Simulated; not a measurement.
# HfOs: single points about a listed cell

A set of self-consistent runs on HfOs under swapped elements, distortions that keep the symmetry, to map its energy surface near the listed cell.

Computed with an electronic-structure code (DFT PBEsol, scalar-relativistic, plane waves, PAW, unless a step's input says otherwise).

1 further run of the same task is left out (set aside as unsound or not needed).

### 1 The system as given

Symmetry: Pm-3m, No. 221, cubic system. The conventional cell has a = 3.239 Å, b = 3.239 Å, c = 3.239 Å, α = 90.00°, β = 90.00°, γ = 90.00°. Around Hf (site symmetry m-3m) lie 8 Os at 2.81 Å. Os (site symmetry m-3m) has 8 Hf at 2.81 Å as nearest neighbours.

Structure file:

```xyz
2
Lattice="3.2390 0.0000 0.0000 0.0000 3.2390 0.0000 0.0000 0.0000 3.2390" Properties=species:S:1:pos:R:3 pbc="T T T"
Hf    0.0000    0.0000    0.0000
Os    1.6195    1.6195    1.6195
```

The structure comes from the Crystallography Open Database.

### 2 A distortion that keeps the symmetry

What differs from the listed cell: strain xx, yy, zz, yz, xz, xy = -1.3, -1.3, -1.3, +0.0, +0.0, +0.0 %.

input.yaml

```yaml
crystal:
  lattice:
    - [3.19585652, 0.0, 0.0]
    - [0.0, 3.19585652, 0.0]
    - [0.0, 0.0, 3.19585652]
  atoms:
    - { symbol: Hf, position: [0.0, 0.0, 0.0] }
    - { symbol: Os, position: [0.5, 0.5, 0.5] }
basis:
  ecutwfc: 420
kpoints:
  mp_grid: { grid: [14, 14, 14] }
hamiltonian:
  xc: pbesol
scf:
  occupations: { method: gaussian, width: 0.1 }
output:
  forces: true
  stress: true
  eigenvalues: true
  populations: true
```

The run is started by

```sh
$ dft run input.yaml --threads 1 --pin off --max-ram 1331MiB --backend cpu --events-out ev --progress --plain --runs-dir out
```

Standard output (excerpt; [...] marks lines left out):

```text
Warning: RAYON_NUM_THREADS=1 ignored (pool sized by the plan → 1); use --threads N
[...]
Pseudopotentials: kind: paw
Pseudopotential: Hf, paw, valence charge 26, recommended cutoff 420 eV (normal), Hf.paw
Pseudopotential: Os, paw, valence charge 16, recommended cutoff 420 eV (normal), Os.paw
Functional definition: PBEsol
[...]
Crystal: 2 atoms, lattice volume = 32.641 Å³
Basis set: ecut = 420 eV, 619 PW (Γ), exchange–correlation on 48×48×48 points (8 copies of the dense FFT grid, shifted against one another)
Bands: 26, of which v1, the nominal top of the filled ones, is band 21 counted from 1 (20 counted from 0)
Symmetry: 48 space group operations
Space group: Pm-3m (ITA 221), of the structure as read, at distance tolerance 3.2e-5 Å
k-points: 120 of 2744
[...]
SCF iter   1: F=—  HF=-26850.372950 eV  |F-HF|=—  |Δ(HF+E_count)|=         —  Δρ=9.25e-3  dr2=5.59e-2  ethr=1.77e-3  ⟨swp⟩=4.8  Hψ=11174  notcnv=0
[...]
SCF iter   8: F=-26850.364107 eV  HF=-26850.364107 eV  |F-HF|=1.23e-9  |Δ(HF+E_count)|=   4.42e-8  Δρ=1.34e-6  dr2=2.74e-10  ethr=4.24e-11  ⟨swp⟩=5.1  Hψ=11181  notcnv=0
[...]
SCF converged after 8 iterations
Free energy (F): -26850.364107 eV
[...]
E sigma→0 (E₀):  -26850.363545 eV
Entropy (-TS):   -0.001123 eV (-0.562 meV/atom)
Fermi energy:    24.691254 eV
[...]
--- Forces (eV/Å), atoms counted from 1 ---
  atom   1  Hf    -0.00000000     0.00000000    -0.00000000
  atom   2  Os    -0.00000000    -0.00000000    -0.00000000
[...]
--- Stress (GPa, compression-positive) ---
        6.719259      -0.000000       0.000000
        0.000000       6.719259       0.000000
        0.000000       0.000000       6.719259
  P = ⅓ Tr σ = 6.7193 GPa (67.193 kbar)
--- Band table (eV; the first three rows and the last of 120) ---
  k-point 0: bands = ["-61.2509", "-36.8979", "-20.6631", "-20.6631", "-20.6631", "-5.4655", "-5.4655", "-5.4655", "13.1837", "13.1837", "13.1837", "13.1980", "13.1980", "13.1980", "13.2103", "15.4801", "19.0804", "19.0804", "23.0619", "23.0619", "23.0619", "27.3031", "27.3031", [...]
--- Löwdin populations: 2 sites ---
  site symbol       q [e]
     0     Hf     25.9583
     1     Os     15.8228
  spilling = 0.005213 (of n_electrons = 42.000000)
```

Run time: 17 s. Hardware: 1 thread of an x86-64 CPU, shared host; peak memory 0.39 GiB.

Site by site:

```tsv
atom	Löwdin electrons
Hf1	25.96
Os2	15.82
```

The Löwdin counts miss 0.22 of the 42 electrons, which the atomic orbitals do not span, so they are no charges.

### 3 Changed: ecutwfc 350 eV

input.yaml: that of step 2 with these lines changed.

```diff
@@ -9,3 +9,3 @@
 basis:
-  ecutwfc: 420
+  ecutwfc: "350 eV"
 kpoints:
@@ -18,4 +18,3 @@
   forces: true
+  eigenvalues: true
   stress: true
-  eigenvalues: true
-  populations: true
```

The run is started by

```sh
$ dft run input.yaml --threads 1 --pin off --max-ram 1331MiB --backend cpu --events-out ev --progress --plain --runs-dir out
```

Standard output (excerpt; [...] marks lines left out):

```text
Warning: basis.ecutwfc = 350 eV is below the records' recommended 420 eV, and the density's cutoff is lower with it unless basis.ecutrho_ratio is high enough to keep the records' density cutoff: compare with a run at a higher cutoff
Warning: RAYON_NUM_THREADS=1 ignored (pool sized by the plan → 1); use --threads N
[...]
[... 4 set-up lines as earlier in the session ...]
[...]
Crystal: 2 atoms, lattice volume = 32.641 Å³
Basis set: ecut = 350 eV, 461 PW (Γ), exchange–correlation on 40×40×40 points (8 copies of the dense FFT grid, shifted against one another)
Bands: 26, of which v1, the nominal top of the filled ones, is band 21 counted from 1 (20 counted from 0)
[... 2 set-up lines as earlier in the session ...]
k-points: 120 of 2744
[...]
SCF iter   1: F=—  HF=-26850.360493 eV  |F-HF|=—  |Δ(HF+E_count)|=         —  Δρ=9.38e-3  dr2=5.71e-2  ethr=1.77e-3  ⟨swp⟩=4.1  Hψ=10745  notcnv=0
[...]
SCF iter   7: F=-26850.351453 eV  HF=-26850.351453 eV  |F-HF|=5.94e-9  |Δ(HF+E_count)|=   1.59e-8  Δρ=4.02e-6  dr2=4.14e-9  ethr=2.38e-10  ⟨swp⟩=6.7  Hψ=11440  notcnv=0
[...]
SCF converged after 7 iterations
Free energy (F): -26850.351453 eV
[...]
E sigma→0 (E₀):  -26850.350892 eV
Entropy (-TS):   -0.001123 eV (-0.561 meV/atom)
Fermi energy:    24.691101 eV
[...]
--- Forces (eV/Å), atoms counted from 1 ---
  atom   1  Hf    -0.00000000    -0.00000000    -0.00000000
  atom   2  Os     0.00000000    -0.00000000     0.00000000
[...]
--- Stress (GPa, compression-positive) ---
        6.767835       0.000000       0.000000
       -0.000000       6.767835       0.000000
        0.000000       0.000000       6.767835
  P = ⅓ Tr σ = 6.7678 GPa (67.678 kbar)
--- Band table (eV; the first three rows and the last of 120) ---
  k-point 0: bands = ["-61.2580", "-36.9011", "-20.6680", "-20.6680", "-20.6680", "-5.4684", "-5.4684", "-5.4684", "13.1660", "13.1660", "13.1660", "13.1802", "13.1802", "13.1802", "13.1927", "15.4800", "19.0800", "19.0800", "23.0617", "23.0617", "23.0617", "27.3028", "27.3028", [...]
[...]
```

Run time: 11 s. Hardware: 1 thread of an x86-64 CPU, shared host; peak memory 0.38 GiB.

```tsv
run	ending	energy change	pressure (GPa)	gap (eV)	force (eV/Å)	cycles	time
step 2	converged	0	6.7	0.00	0.00	8	17 s
variant	converged	+6.3 meV/atom	6.8	0.00	0.00	7	11 s
```

Changing the cutoff moves the energy by +6.3 meV/atom. The lower cutoff gives the higher energy: the smaller basis describes the state less well. The log warns that the cutoff is under what these potentials recommend, so the shift is basis error. Cost: 7 SCF cycles against 8, 11 s against 17 s. The variant is not converged in its settings.

### 4 A distortion that keeps the symmetry

What differs from the listed cell: strain xx, yy, zz, yz, xz, xy = -0.8, -0.8, -0.8, +0.0, +0.0, +0.0 %.

input.yaml: that of step 2 with these lines changed.

```diff
@@ -2,5 +2,5 @@
   lattice:
-    - [3.19585652, 0.0, 0.0]
-    - [0.0, 3.19585652, 0.0]
-    - [0.0, 0.0, 3.19585652]
+    - [3.21344429, 0.0, 0.0]
+    - [0.0, 3.21344429, 0.0]
+    - [0.0, 0.0, 3.21344429]
   atoms:
@@ -20,2 +20 @@
   eigenvalues: true
-  populations: true
```

The run is started by

```sh
$ dft run input.yaml --threads 1 --pin off --max-ram 1331MiB --backend cpu --events-out ev --progress --plain --runs-dir out
```

Standard output (excerpt; [...] marks lines left out):

```text
Warning: RAYON_NUM_THREADS=1 ignored (pool sized by the plan → 1); use --threads N
[...]
[... 4 set-up lines as earlier in the session ...]
[...]
Crystal: 2 atoms, lattice volume = 33.183 Å³
Basis set: ecut = 420 eV, 619 PW (Γ), exchange–correlation on 48×48×48 points (8 copies of the dense FFT grid, shifted against one another)
Bands: 26, of which v1, the nominal top of the filled ones, is band 21 counted from 1 (20 counted from 0)
[... 2 set-up lines as earlier in the session ...]
k-points: 120 of 2744
[...]
SCF iter   1: F=—  HF=-26850.387496 eV  |F-HF|=—  |Δ(HF+E_count)|=         —  Δρ=8.75e-3  dr2=5.11e-2  ethr=1.77e-3  ⟨swp⟩=4.7  Hψ=11147  notcnv=0
[...]
SCF iter   7: F=-26850.379525 eV  HF=-26850.379525 eV  |F-HF|=6.90e-8  |Δ(HF+E_count)|=   6.69e-7  Δρ=8.26e-6  dr2=3.02e-8  ethr=2.38e-10  ⟨swp⟩=7.8  Hψ=13621  notcnv=0
[...]
SCF converged after 7 iterations
Free energy (F): -26850.379525 eV
[...]
E sigma→0 (E₀):  -26850.379009 eV
Entropy (-TS):   -0.001032 eV (-0.516 meV/atom)
Fermi energy:    24.234776 eV
[...]
--- Forces (eV/Å), atoms counted from 1 ---
  atom   1  Hf    -0.00000000     0.00000000    -0.00000000
  atom   2  Os     0.00000000    -0.00000000     0.00000000
[...]
--- Stress (GPa, compression-positive) ---
        2.457395       0.000000       0.000000
        0.000000       2.457395       0.000000
        0.000000       0.000000       2.457395
  P = ⅓ Tr σ = 2.4574 GPa (24.574 kbar)
--- Band table (eV; the first three rows and the last of 120) ---
  k-point 0: bands = ["-61.6930", "-37.3920", "-21.0991", "-21.0991", "-21.0991", "-5.9572", "-5.9572", "-5.9572", "12.6847", "12.6847", "12.6847", "12.6975", "12.6975", "12.6975", "12.7104", "15.1149", "18.7556", "18.7556", "22.6449", "22.6449", "22.6449", "26.8161", "26.8161", [...]
[...]
```

Wall time 13 s (1 thread of an x86-64 CPU, shared host); peak memory 0.41 GiB.

### 5 Variant: occupations.method methfessel_paxton, occupations.width 0.05, scf.algorithm density_mixing, mixing.algorithm broyden, mixing.beta 0.2, mixing.ndim 2

input.yaml: that of step 4 with these lines changed.

```diff
@@ -15,6 +15,8 @@
 scf:
-  occupations: { method: gaussian, width: 0.1 }
+  occupations: { method: methfessel_paxton, width: 0.05 }
+  algorithm: density_mixing
+  mixing: { algorithm: broyden, beta: 0.2, ndim: 2 }
 output:
   forces: true
+  eigenvalues: true
   stress: true
-  eigenvalues: true
```

The run is started by

```sh
$ dft run input.yaml --threads 1 --pin off --max-ram 1331MiB --backend cpu --events-out ev --progress --plain --runs-dir out
```

Standard output (excerpt; [...] marks lines left out):

```text
Warning: RAYON_NUM_THREADS=1 ignored (pool sized by the plan → 1); use --threads N
[...]
[... 4 set-up lines as earlier in the session ...]
[...]
Crystal: 2 atoms, lattice volume = 33.183 Å³
Basis set: ecut = 420 eV, 619 PW (Γ), exchange–correlation on 48×48×48 points (8 copies of the dense FFT grid, shifted against one another)
Bands: 26, of which v1, the nominal top of the filled ones, is band 21 counted from 1 (20 counted from 0)
[... 2 set-up lines as earlier in the session ...]
k-points: 120 of 2744
[...]
SCF iter   1: F=—  HF=-26850.386876 eV  |F-HF|=—  |Δ(HF+E_count)|=         —  Δρ=8.74e-3  dr2=5.09e-2  ethr=1.77e-3  ⟨swp⟩=5.1  Hψ=11307  notcnv=0
[...]
SCF iter  10: F=-26850.378946 eV  HF=-26850.378946 eV  |F-HF|=7.08e-8  |Δ(HF+E_count)|=   4.24e-8  S|Δr|=    0.00e0  Δρ=1.50e-5  dr2=2.98e-8  ethr=1.02e-10  ⟨swp⟩=3.6  Hψ=8778  notcnv=0
[...]
SCF converged after 10 iterations
Stability not checked: this state was not tested for a lower state beside it, because cold or Methfessel-Paxton smearing, or corrected tetrahedra, fill the levels in a way that the test cannot read (fill_not_monotonic; see scf.lower_state_search)
Free energy (F): -26850.378946 eV
[...]
E sigma→0 (E₀):  -26850.378946 eV
Entropy (-TS):   -0.000002 eV (-0.001 meV/atom)
Fermi energy:    24.265262 eV
[...]
--- Forces (eV/Å), atoms counted from 1 ---
  atom   1  Hf    -0.00000000     0.00000000     0.00000000
  atom   2  Os     0.00000000    -0.00000000    -0.00000000
[...]
--- Stress (GPa, compression-positive) ---
        2.490733       0.000000       0.000000
        0.000000       2.490733       0.000000
        0.000000       0.000000       2.490733
  P = ⅓ Tr σ = 2.4907 GPa (24.907 kbar)
--- Band table (eV; the first three rows and the last of 120) ---
[... band rows left out ...]
[...]
```

Wall time 15 s (1 thread of an x86-64 CPU, shared host); peak memory 0.4 GiB.

```tsv
run	ending	energy change	pressure (GPa)	gap (eV)	force (eV/Å)	cycles	time
step 4	converged	0	2.5	0.00	0.00	7	13 s
variant	converged	0.0 meV/atom (σ→0)	2.5	0.00	0.00	10	15 s
```

Changing the smearing, solver and mixing leaves the energy as it was (0.0 meV/atom). Cost: 10 SCF cycles against 7.

### 6 One element swapped, cell strained: Os → Ta, first probe

The change: Ta takes all sites of Os, and lengths are scaled by 1.049 as a first guess of the size; strain xx, yy, zz, yz, xz, xy = +0.9, +0.9, +0.9, +0.0, +0.0, +0.0 %.

input.yaml

```yaml
crystal:
  lattice:
    - [3.4265798719, 0.0, 0.0]
    - [0.0, 3.4265798719, 0.0]
    - [0.0, 0.0, 3.4265798719]
  atoms:
    - { symbol: Hf, position: [0.0, 0.0, 0.0] }
    - { symbol: Ta, position: [0.5, 0.5, 0.5] }
basis:
  ecutwfc: 420
kpoints:
  mp_grid: { grid: [6, 6, 6] }
hamiltonian:
  xc: pbesol
scf:
  occupations: { method: gaussian, width: 0.1 }
output:
  forces: true
  stress: true
  eigenvalues: true
```

The run is started by

```sh
$ dft run input.yaml --threads 1 --pin off --max-ram 1331MiB --backend cpu --events-out ev --progress --plain --runs-dir out
```

Standard output (excerpt; [...] marks lines left out):

```text
[...]
SCF converged after 7 iterations
Free energy (F): -25404.100455 eV
[...]
E sigma→0 (E₀):  -25404.090921 eV
Entropy (-TS):   -0.019068 eV (-9.534 meV/atom)
Fermi energy:    19.059631 eV
[...]
--- Forces (eV/Å), atoms counted from 1 ---
  atom   1  Hf    -0.00000000     0.00000000     0.00000000
  atom   2  Ta     0.00000000    -0.00000000    -0.00000000
[...]
--- Stress (GPa, compression-positive) ---
       -5.222603       0.000000       0.000000
        0.000000      -5.222603       0.000000
        0.000000       0.000000      -5.222603
  P = ⅓ Tr σ = -5.2226 GPa (-52.226 kbar)
--- Band table (eV; the first three rows and the last of 20) ---
  k-point 0: bands = ["-48.3221", "-42.0079", "-14.7938", "-14.7938", "-14.7938", "-10.6017", "-10.6017", "-10.6017", "8.0093", "8.0093", "8.0093", "8.0190", "8.0202", "8.0202", "8.0202", "11.6001", "15.8749", "15.8749", "20.0668", "20.0668", "20.0668", "23.1964", "23.1964", "25.9249"]
[...]
```

It took 4.3 s on 1 thread of an x86-64 CPU, shared host; peak memory 0.33 GiB.

### 7 One element swapped, cell strained: Os → Ta

input.yaml: that of step 6 with these lines changed.

```diff
@@ -11,3 +11,3 @@
 kpoints:
-  mp_grid: { grid: [6, 6, 6] }
+  mp_grid: { grid: [12, 12, 12] }
 hamiltonian:
```

The run is started by

```sh
$ dft run input.yaml --threads 1 --pin off --max-ram 1331MiB --backend cpu --events-out ev --progress --plain --runs-dir out
```

Standard output (excerpt; [...] marks lines left out):

```text
Warning: RAYON_NUM_THREADS=1 ignored (pool sized by the plan → 1); use --threads N
[...]
[... 2 set-up lines as earlier in the session ...]
Pseudopotential: Ta, paw, valence charge 13, recommended cutoff 420 eV (normal), Ta.paw
[... 1 set-up line as earlier in the session ...]
[...]
Crystal: 2 atoms, lattice volume = 40.233 Å³
Basis set: ecut = 420 eV, 751 PW (Γ), exchange–correlation on 48×48×48 points (8 copies of the dense FFT grid, shifted against one another)
Bands: 24, of which v1, the nominal top of the filled ones, is band 20 counted from 1 (19 counted from 0)
[... 1 set-up line as earlier in the session ...]
Space group: Pm-3m (ITA 221), of the structure as read, at distance tolerance 3.4e-5 Å
k-points: 84 of 1728
[...]
SCF iter   1: F=—  HF=-25404.123086 eV  |F-HF|=—  |Δ(HF+E_count)|=         —  Δρ=4.50e-3  dr2=1.66e-2  ethr=1.77e-3  ⟨swp⟩=5.0  Hψ=8347  notcnv=0
[...]
SCF iter   7: F=-25404.120653 eV  HF=-25404.120653 eV  |F-HF|=4.99e-9  |Δ(HF+E_count)|=   6.02e-8  Δρ=6.23e-6  dr2=1.16e-8  ethr=2.56e-10  ⟨swp⟩=5.4  Hψ=7433  notcnv=0
[...]
SCF converged after 7 iterations
Free energy (F): -25404.120653 eV
[...]
E sigma→0 (E₀):  -25404.110615 eV
Entropy (-TS):   -0.020076 eV (-10.038 meV/atom)
Fermi energy:    19.003735 eV
[...]
--- Forces (eV/Å), atoms counted from 1 ---
  atom   1  Hf     0.00000000     0.00000000     0.00000000
  atom   2  Ta     0.00000000     0.00000000    -0.00000000
[...]
--- Stress (GPa, compression-positive) ---
       -6.001280       0.000000       0.000000
       -0.000000      -6.001280       0.000000
        0.000000       0.000000      -6.001280
  P = ⅓ Tr σ = -6.0013 GPa (-60.013 kbar)
--- Band table (eV; the first three rows and the last of 84) ---
  k-point 0: bands = ["-48.2974", "-41.9870", "-14.7715", "-14.7715", "-14.7715", "-10.5822", "-10.5822", "-10.5822", "8.0275", "8.0275", "8.0275", "8.0376", "8.0376", "8.0376", "8.0383", "11.6000", "15.8778", "15.8778", "20.0796", "20.0796", "20.0796", "23.2056", "23.2056", "25.9410"]
[...]
```

Run time: 10 s. Hardware: 1 thread of an x86-64 CPU, shared host; peak memory 0.39 GiB.

### 8 A change within the space group

Against the listed cell: strain xx, yy, zz, yz, xz, xy = +4.0, +4.0, +4.0, +0.0, +0.0, +0.0 %.

input.yaml

```yaml
crystal:
  lattice:
    - [3.36872195, 0.0, 0.0]
    - [0.0, 3.36872195, 0.0]
    - [0.0, 0.0, 3.36872195]
  atoms:
    - { symbol: Hf, position: [0.0, 0.0, 0.0] }
    - { symbol: Os, position: [0.5, 0.5, 0.5] }
basis:
  ecutwfc: 420
kpoints:
  mp_grid: { grid: [14, 14, 14] }
hamiltonian:
  xc: pbesol
scf:
  occupations: { method: gaussian, width: 0.1 }
output:
  forces: true
  stress: true
  eigenvalues: true
  populations: true
```

The run is started by

```sh
$ dft run input.yaml --threads 1 --pin off --max-ram 1331MiB --backend cpu --events-out ev --progress --plain --runs-dir out
```

Standard output (excerpt; [...] marks lines left out):

```text
Warning: RAYON_NUM_THREADS=1 ignored (pool sized by the plan → 1); use --threads N
[...]
[... 4 set-up lines as earlier in the session ...]
[...]
Crystal: 2 atoms, lattice volume = 38.229 Å³
Basis set: ecut = 420 eV, 739 PW (Γ), exchange–correlation on 48×48×48 points (8 copies of the dense FFT grid, shifted against one another)
Bands: 26, of which v1, the nominal top of the filled ones, is band 21 counted from 1 (20 counted from 0)
[... 2 set-up lines as earlier in the session ...]
k-points: 120 of 2744
[...]
SCF iter   1: F=—  HF=-26849.990478 eV  |F-HF|=—  |Δ(HF+E_count)|=         —  Δρ=5.72e-3  dr2=2.36e-2  ethr=1.77e-3  ⟨swp⟩=4.2  Hψ=10883  notcnv=0
[...]
SCF iter   6: F=-26849.987503 eV  HF=-26849.987503 eV  |F-HF|=2.12e-8  |Δ(HF+E_count)|=   1.54e-7  Δρ=9.99e-6  dr2=3.06e-8  ethr=2.38e-10  ⟨swp⟩=6.9  Hψ=13646  notcnv=0
[...]
SCF converged after 6 iterations
Free energy (F): -26849.987503 eV
[...]
E sigma→0 (E₀):  -26849.987050 eV
Entropy (-TS):   -0.000906 eV (-0.453 meV/atom)
Fermi energy:    20.641325 eV
[...]
--- Forces (eV/Å), atoms counted from 1 ---
  atom   1  Hf     0.00000000     0.00000000     0.00000000
  atom   2  Os     0.00000000     0.00000000     0.00000000
[...]
--- Stress (GPa, compression-positive) ---
      -23.909088       0.000000       0.000000
        0.000000     -23.909088       0.000000
        0.000000       0.000000     -23.909088
  P = ⅓ Tr σ = -23.9091 GPa (-239.091 kbar)
--- Band table (eV; the first three rows and the last of 120) ---
[... band rows left out ...]
[...]
--- Löwdin populations: 2 sites ---
  site symbol       q [e]
     0     Hf     25.8408
     1     Os     15.8876
  spilling = 0.006467 (of n_electrons = 42.000000)
```

Run time: 15 s. Hardware: 1 thread of an x86-64 CPU, shared host; peak memory 0.41 GiB.

Site by site:

```tsv
atom	Löwdin electrons
Hf1	25.84
Os2	15.89
```

The Löwdin counts miss 0.27 of the 42 electrons, which the atomic orbitals do not span, so they are no charges.

### 9 Summary of results

```
step                                         case  energy (meV/atom)  pressure (GPa)  largest force (eV/Å)  gap on the mesh (eV)
   2         a distortion that keeps the symmetry               +0.0             6.7                  0.00                  0.00
   4         a distortion that keeps the symmetry               -7.7             2.5                  0.00                  0.00
   7  one element swapped, cell strained: Os → Ta                n/a            -6.0                  0.00                  0.00
   8              a change within the space group             +188.2           -23.9                  0.00                  0.00
```

Energies are counted from step 2, with the smearing taken to zero. Other atoms or functionals have another zero of energy (n/a). A gap of 0.00 means none on the mesh at this level.

What this shows: The distorted cells of the listed formula and level show no gap on the mesh. Spin-orbit coupling is left out for Hf, Os, Ta.
